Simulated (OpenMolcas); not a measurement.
# Rh⁴⁺ among point charges: CASSCF and CASPT2 levels and susceptibility, part 2 of 2

How does a field of 4 point charges split the states of Rh⁴⁺, and what χT follows?

OpenMolcas 26.06; ANO-RCC-VTZP, DKH2, active space 5 electrons in 5 orbitals (4d), orbitals: per spin and parity. Surroundings: 4 point charges of -2.5 e arranged as a tetrahedron (Td), 1.71 Å from the ion.

## (7) CASPT2: IPEA 0.25, imaginary shift 0.1 (closed shells correlated: 4s 4p)

Input file a.inp:

```
>>> COPY JOB001 $Project.JobIph
&CASPT2
Multistate=1 1
Frozen=14
IPEA=0.25
Imaginary=0.1
MaxIter=60
WThr=0.0 0.3 0.05
PrWF=0.5
NoMix
>>> COPY JOB002 $Project.JobIph
&CASPT2
Multistate=24 1 2 3 4 5 6 7 8 9 10 11 12 13 14 15 16 17 18 19 20 21 22
23 24
NoMult
Frozen=14
IPEA=0.25
Imaginary=0.1
MaxIter=60
WThr=0.0 0.3 0.05
PrWF=0.5
NoMix
>>> COPY JOB003 $Project.JobIph
&CASPT2
Multistate=75 1 2 3 4 5 6 7 8 9 10 11 12 13 14 15 16 17 18 19 20 21 22
23 24 25 26 27 28 29 30 31 32 33 34 35 36 37 38 39 40 41 42 43 44 45 46
47 48 49 50 51 52 53 54 55 56 57 58 59 60 61 62 63 64 65 66 67 68 69 70
71 72 73 74 75
NoMult
Frozen=14
IPEA=0.25
Imaginary=0.1
MaxIter=60
WThr=0.0 0.3 0.05
PrWF=0.5
NoMix
```

The log of the run:

```text
Orbital specifications:
      -----------------------

      Symmetry species                           1
                                                 a
      Frozen orbitals                           14
      Inactive orbitals                          4
      Active orbitals                            5
      Secondary orbitals                        45
      Deleted orbitals                           0
      Number of basis functions                 68
Type of calculation                        SS-CASPT2
      Fock operator                              state-specific
      IPEA shift                                 0.25
      Real shift                                 0.00
      Imaginary shift                            0.10
      The input orbitals will be transformed to quasi-canonical
Reference energy:       -4789.4114668475
      E2 (Non-variational):      -0.3656195234
      Shift correction:          -0.0001042562
      E2 (Variational):          -0.3657237797
      Total energy:           -4789.7771906272
      Residual norm:              0.0000002191
      Reference weight:           0.94646
      Contributions to the CASPT2 correlation energy
      Active & Virtual Only:         -0.0657416306
      One Inactive Excited:          -0.1904755518
      Two Inactive Excited:          -0.1094023410
::    CASPT2 Root  1     Total energy:  -4789.77719063
Orbital specifications:
      -----------------------

      Symmetry species                           1
                                                 a
      Frozen orbitals                           14
      Inactive orbitals                          4
      Active orbitals                            5
      Secondary orbitals                        45
      Deleted orbitals                           0
      Number of basis functions                 68
Type of calculation                        SS-CASPT2
      Fock operator                              state-specific
      IPEA shift                                 0.25
      Real shift                                 0.00
      Imaginary shift                            0.10
      The input orbitals will be transformed to quasi-canonical
Reference energy:       -4789.2886763387
      E2 (Non-variational):      -0.3785425337
      Shift correction:          -0.0001315509
      E2 (Variational):          -0.3786740845
      Total energy:           -4789.6673504233
      Residual norm:              0.0000004864
      Reference weight:           0.94351
      Contributions to the CASPT2 correlation energy
      Active & Virtual Only:         -0.0757010304
      One Inactive Excited:          -0.1908319838
      Two Inactive Excited:          -0.1120095194
Reference energy:       -4789.2886763387
      E2 (Non-variational):      -0.3794049448
      Shift correction:          -0.0001367599
      E2 (Variational):          -0.3795417047
      Total energy:           -4789.6682180434
      Residual norm:              0.0000005773
      Reference weight:           0.94311
      Contributions to the CASPT2 correlation energy
      Active & Virtual Only:         -0.0761106213
      One Inactive Excited:          -0.1911555205
      Two Inactive Excited:          -0.1121388030
::    CASPT2 Root  1     Total energy:  -4789.66735042
::    CASPT2 Root  2     Total energy:  -4789.66821804
::    CASPT2 Root  3     Total energy:  -4789.66850526
::    CASPT2 Root  4     Total energy:  -4789.66067390
::    CASPT2 Root  5     Total energy:  -4789.66066970
::    CASPT2 Root  6     Total energy:  -4789.66060783
::    CASPT2 Root  7     Total energy:  -4789.65762796
::    CASPT2 Root  8     Total energy:  -4789.65726138
::    CASPT2 Root  9     Total energy:  -4789.65721251
::    CASPT2 Root 10     Total energy:  -4789.63977046
::    CASPT2 Root 11     Total energy:  -4789.63980138
::    CASPT2 Root 12     Total energy:  -4789.63975886
::    CASPT2 Root 13     Total energy:  -4789.63545833
::    CASPT2 Root 14     Total energy:  -4789.63540442
::    CASPT2 Root 15     Total energy:  -4789.62313937
::    CASPT2 Root 16     Total energy:  -4789.62305769
::    CASPT2 Root 17     Total energy:  -4789.62280756
::    CASPT2 Root 18     Total energy:  -4789.58254181
::    CASPT2 Root 19     Total energy:  -4789.58038013
::    CASPT2 Root 20     Total energy:  -4789.58063427
::    CASPT2 Root 21     Total energy:  -4789.58047179
::    CASPT2 Root 22     Total energy:  -4789.57200833
::    CASPT2 Root 23     Total energy:  -4789.57200862
::    CASPT2 Root 24     Total energy:  -4789.57194079
Orbital specifications:
      -----------------------

      Symmetry species                           1
                                                 a
      Frozen orbitals                           14
      Inactive orbitals                          4
      Active orbitals                            5
      Secondary orbitals                        45
      Deleted orbitals                           0
      Number of basis functions                 68
Type of calculation                        SS-CASPT2
      Fock operator                              state-specific
      IPEA shift                                 0.25
      Real shift                                 0.00
      Imaginary shift                            0.10
      The input orbitals will be transformed to quasi-canonical
Reference energy:       -4789.2377795839
      E2 (Non-variational):      -0.3797437262
      Shift correction:          -0.0001292252
      E2 (Variational):          -0.3798729513
      Total energy:           -4789.6176525352
      Residual norm:              0.0000001691
      Reference weight:           0.94403
      Contributions to the CASPT2 correlation energy
      Active & Virtual Only:         -0.0754332676
      One Inactive Excited:          -0.1944979994
      Two Inactive Excited:          -0.1098124592
Reference energy:       -4789.2377795839
      E2 (Non-variational):      -0.3795383978
      Shift correction:          -0.0001262868
      E2 (Variational):          -0.3796646846
      Total energy:           -4789.6174442685
      Residual norm:              0.0000001603
      Reference weight:           0.94413
      Contributions to the CASPT2 correlation energy
      Active & Virtual Only:         -0.0753514594
      One Inactive Excited:          -0.1944155959
      Two Inactive Excited:          -0.1097713425
::    CASPT2 Root  1     Total energy:  -4789.61765254
::    CASPT2 Root  2     Total energy:  -4789.61744427
::    CASPT2 Root  3     Total energy:  -4789.61734188
::    CASPT2 Root  4     Total energy:  -4789.61218982
::    CASPT2 Root  5     Total energy:  -4789.61055046
::    CASPT2 Root  6     Total energy:  -4789.61035903
::    CASPT2 Root  7     Total energy:  -4789.61004291
::    CASPT2 Root  8     Total energy:  -4789.60704204
::    CASPT2 Root  9     Total energy:  -4789.60709936
::    CASPT2 Root 10     Total energy:  -4789.60732216
::    CASPT2 Root 11     Total energy:  -4789.60409906
::    CASPT2 Root 12     Total energy:  -4789.60411826
::    CASPT2 Root 13     Total energy:  -4789.60120703
::    CASPT2 Root 14     Total energy:  -4789.59367443
::    CASPT2 Root 15     Total energy:  -4789.59351096
::    CASPT2 Root 16     Total energy:  -4789.59365094
::    CASPT2 Root 17     Total energy:  -4789.58898728
::    CASPT2 Root 18     Total energy:  -4789.58900967
::    CASPT2 Root 19     Total energy:  -4789.58216983
::    CASPT2 Root 20     Total energy:  -4789.58222974
::    CASPT2 Root 21     Total energy:  -4789.58190474
::    CASPT2 Root 22     Total energy:  -4789.57516848
::    CASPT2 Root 23     Total energy:  -4789.57512787
::    CASPT2 Root 24     Total energy:  -4789.57523433
::    CASPT2 Root 25     Total energy:  -4789.56846649
::    CASPT2 Root 26     Total energy:  -4789.56559137
::    CASPT2 Root 27     Total energy:  -4789.56585619
::    CASPT2 Root 28     Total energy:  -4789.56581288
::    CASPT2 Root 29     Total energy:  -4789.56692000
::    CASPT2 Root 30     Total energy:  -4789.56708607
```

Time for this run: 51 s (1 thread, shared host).

SS-CASPT2: lowest energy less the reference's lowest, -0.3657 hartree; reference weights 0.930 to 0.946.

Spin-free states, with their symmetry labels:

| state | degeneracy | E (cm-1) | free-ion L (%) |
| --- | --- | --- | --- |
| 6A1 | 1 | 0 | S (100) |
| 4T1 | 3 | 23959 | G (74) |
| 4T2 | 3 | 25578 | G (96) |
| 4A1 | 1 | 26241 | G (100) |
| 4E | 2 | 26327 | G (100) |
| 4T2 | 3 | 30159 | D (92) |
| 4E | 2 | 31113 | D (100) |
| 4T1 | 3 | 33841 | P (74) |
| 2T2 | 3 | 35053 | I (58) |
| 2A2 | 1 | 36213 | I (78) |
| 2T1 | 3 | 36624 | I (82) |
| 2T2 | 3 | 37319 | I (84) |
| 2E | 2 | 37987 | I (91) |
| 2A1 | 1 | 38624 | I (100) |
| 2T2 | 3 | 40291 | D (45) |
| 2E | 2 | 41303 | D (71) |
| 4A2 | 1 | 42720 | F (100) |
| 2T1 | 3 | 42817 | F (64) |
| 4T1 | 3 | 43170 | F (98) |
| 2T2 | 3 | 44337 | G (41) |
| 4T2 | 3 | 45037 | F (91) |
| 2A2 | 1 | 45810 | F (78) |
| 2A1 | 1 | 45963 | G (100) |
| 2E | 2 | 46131 | G (64) |

With spin-orbit coupling:

```
E (cm-1)  Degeneracy  Label  2S+1               g
       0           2     Γ7     6  3.33 3.33 3.33
       0           4     Γ8     6                
   23500           4     Γ8     4                
   23750           2     Γ7     4  2.50 2.50 2.50
   23820           2     Γ6     4  2.59 2.59 2.59
   23880           4     Γ8     4                
   25350           2     Γ6     4  2.53 2.53 2.53
   25410           4     Γ8     4                
   25610           4     Γ8     4                
   25680           2     Γ7     4  0.25 0.25 0.25
   26180           4     Γ8     4                
   26300           2     Γ7     4  0.36 0.36 0.36
   26370           2     Γ6     4  2.69 2.69 2.69
   26440           4     Γ8     4                
   29050           2     Γ7     4  2.78 2.78 2.78
   29510           4     Γ8     4                
   30000           4     Γ8     4                
   30310           2     Γ7     4  0.96 0.96 0.96
   30590           2     Γ6     4  0.23 0.23 0.23
   30920           4     Γ8     4                
   31290           2     Γ6     4  2.96 2.96 2.96
   34030           2     Γ6     4  2.52 2.52 2.52
   34080           4     Γ8     4                
   34470           2     Γ7     4  2.38 2.38 2.38
```

Powder χT (cm³ K/mol): 4.36 at 2 K, 4.36 at 5 K, 4.36 at 10 K, 4.36 at 20 K, 4.36 at 50 K, 4.36 at 100 K, 4.36 at 150 K, 4.36 at 200 K, 4.36 at 250 K, 4.36 at 300 K.

A ligand-field fit to the states below 45000 cm-1 gives 10Dq = -4381 cm-1, B = 726 cm-1 and C = 3746 cm-1 (C/B = 5.16), with a deviation of 378 cm-1.

## (8) The methods side by side

A. CASSCF
B. SS-CASPT2, IPEA 0.25, imaginary shift 0.1 (closed shells correlated: 4s 4p)

| method | ground state | first gap with spin-orbit (cm-1) | χT at 300 K |
| --- | --- | --- | --- |
| A | 6A1 | 0.1 | 4.37 |
| B | 6A1 | 0.1 | 4.36 |

## (9) What came out

This closing draws on all 2 parts.

| quantity | value |
| --- | --- |
| method | SS-CASPT2, IPEA 0.25, imaginary shift 0.1 (closed shells correlated: 4s 4p) |
| spin-free ground state | 6A1, 1-fold in its orbital part |
| lowest level | 2-fold Γ7, g = 3.33, 3.33, 3.33 |
| next level | 0.1 cm⁻¹ |
| χT at 300 K | 4.36 cm³ K/mol |
| effective moment at 300 K | 5.91 μB |

Cost by method:

| method | time of its own steps | time with the reference |
| --- | --- | --- |
| A. CASSCF | 48 s | 48 s |
| B. SS-CASPT2, IPEA 0.25, imaginary shift 0.1, +4s 4p | 51 s | 98 s |

Times are of one thread on a shared host.

The spin-free ground state (6A1) comes to 100 % from free-ion S terms and keeps the highest spin of the shell. χT at 300 K is 4.36, against 4.39 cm³ K/mol for the spin alone, as a half-filled shell (L = 0) has no orbital moment. An active space of the d shell alone favours high spin; real ions in strong fields can be low spin. A ligand-field fit to the states below 45000 cm-1 gives 10Dq = -4381 cm-1, B = 726 cm-1 and C = 3746 cm-1 (C/B = 5.16), with a deviation of 378 cm-1. CASPT2 does not keep the components of a term degenerate, and the means are used. The field of point charges can differ much from that of real complexes. This is an electrostatic model: the charges have no orbitals.

Time and hardware: of two timed runs behind this, the shorter took 48 s of wall time and the longer 51 s, on one thread (processor not recorded).
